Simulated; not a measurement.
# WSe2 at fixed geometry

Aim: for WSe2, a database entry, slightly rescaled, find whether it is a metal or has a gap, how the charge is shared and how far the cell is from equilibrium. The atoms and the cell stay fixed.

All numbers below are computed with an electronic-structure code (DFT, PBE, no spin polarisation, plane waves, PAW).

## 1. Geometry

The structure is hexagonal, space group P6_3/mmc (No. 194). The conventional cell has a = 3.290 Å, b = 3.290 Å, c = 12.970 Å, α = 90.00°, β = 90.00°, γ = 120.00°. Around W (site symmetry -6m2) lie 6 Se at 2.53 Å. Se (site symmetry 3m) is surrounded by 3 W at 2.53 Å.

The coordinates stand in the input below.

It is a restart: the density comes from an earlier run on this cell.

## 2. The run

File input.yaml:

```yaml
crystal:
  lattice:
    - [1.645033, 2.849278, 0.0]
    - [-1.645033, 2.849278, 0.0]
    - [0.0, 0.0, 12.970263]
  atoms:
    - { symbol: W, position: [0.33333, 0.33334, 0.25] }
    - { symbol: W, position: [0.66666, 0.66667, 0.75] }
    - { symbol: Se, position: [0.33333, 0.33334, 0.621] }
    - { symbol: Se, position: [0.66666, 0.66667, 0.121] }
    - { symbol: Se, position: [0.33333, 0.33334, 0.879] }
    - { symbol: Se, position: [0.66667, 0.66667, 0.379] }
  symmetry: { tolerance: 0.0003 }
kpoints:
  mp_grid: { grid: [9, 9, 2], shift: [0, 0, 0] }
  band_path:
    path:
      - [0.0, 0.0, 0.0]
      - [0.5, 0.0, 0.0]
      - [0.66666667, 0.33333333, 0.0]
      - [0.0, 0.0, 0.0]
      - [0.0, 0.0, 0.5]
      - [0.5, 0.0, 0.5]
      - [0.66666667, 0.33333333, 0.5]
      - [0.0, 0.0, 0.5]
      - [0.5, 0.0, 0.5]
      - [0.5, 0.0, 0.0]
      - [0.66666667, 0.33333333, 0.5]
    npoints: 7
magnetization:
  spin_polarized: false
scf:
  occupations: { method: fermi_dirac }
  lower_state_search: "off"
  max_iter: 200
hamiltonian:
  pseudopotentials: { kind: paw }
  xc: pbe
basis:
  ecutwfc: 420
  fft_grid_basis: typed
output:
  forces: true
  stress: true
  eigenvalues: true
  bader: true
  populations: true
  elf: true
  write_potential: true
  volumetric_format: npy
  dos:
    e_range: [-12, 8]
    de: 0.05
    projected: { site_lists: { Se: [Se], W: [W] } }
  write_density: true
checkpoint:
  read: saved_state
```

Launch:

```sh
> dft run input.yaml --threads 1 --pin off --max-ram 2560MiB --backend cpu --events-out ev --progress --plain --runs-dir out
```

What does the calculation give? Wanted: largest force; pressure; gap; least direct gap; Bader charges.

As calculated:

| quantity | value |
| --- | --- |
| largest force | 0.169 eV/Å on Se |
| pressure | 3.7 GPa |
| formation energy (elements from separate runs) | -0.54 eV/atom |
| gap (mesh and path) | 0.96 eV, indirect |
| least direct gap | 1.53 eV |
| Bader charges | W +1.08, Se -0.54 e |

In words: It is gapped: 0.96 eV, with the least direct gap at 1.53 eV; within 0.7 eV of the edges the states project mainly on W d (68 %) and Se p (27 %) below and W d (63 %) and Se p (28 %) above. Spin-orbit coupling is left out, and with elements this heavy it can move the gap by tenths of an eV. The pressure of 3.7 GPa says the cell is too small. Set against separate runs on the elements (W bcc, Se trigonal (grey) selenium), it forms at -0.54 eV per atom, which says nothing yet of rival compounds. The atoms are not at rest: the largest force, 0.17 eV/Å, acts on Se.

Measured gap of WSe2: 1.3 eV (indirect; “Time-resolved XUV ARPES with tunable 24–33 eV laser pulses at 30 meV resolution”, 2019, pmc:6684652). This calculation gives 0.96 eV (-25.9 %). The calculation is for zero temperature, without spin-orbit coupling, at a pressure of 3.7 GPa, and reads a Kohn-Sham gap on the points sampled.

**Sources of the measured values.**

“Time-resolved XUV ARPES with tunable 24–33 eV laser pulses at 30 meV resolution”, 2019, pmc:6684652 reports, for a bulk crystal of WSe2: band gap 1.3 eV (indirect).

Timing: the run behind this (6 atoms in its input) needed 96 s on one thread (processor not recorded). The program was a development build.
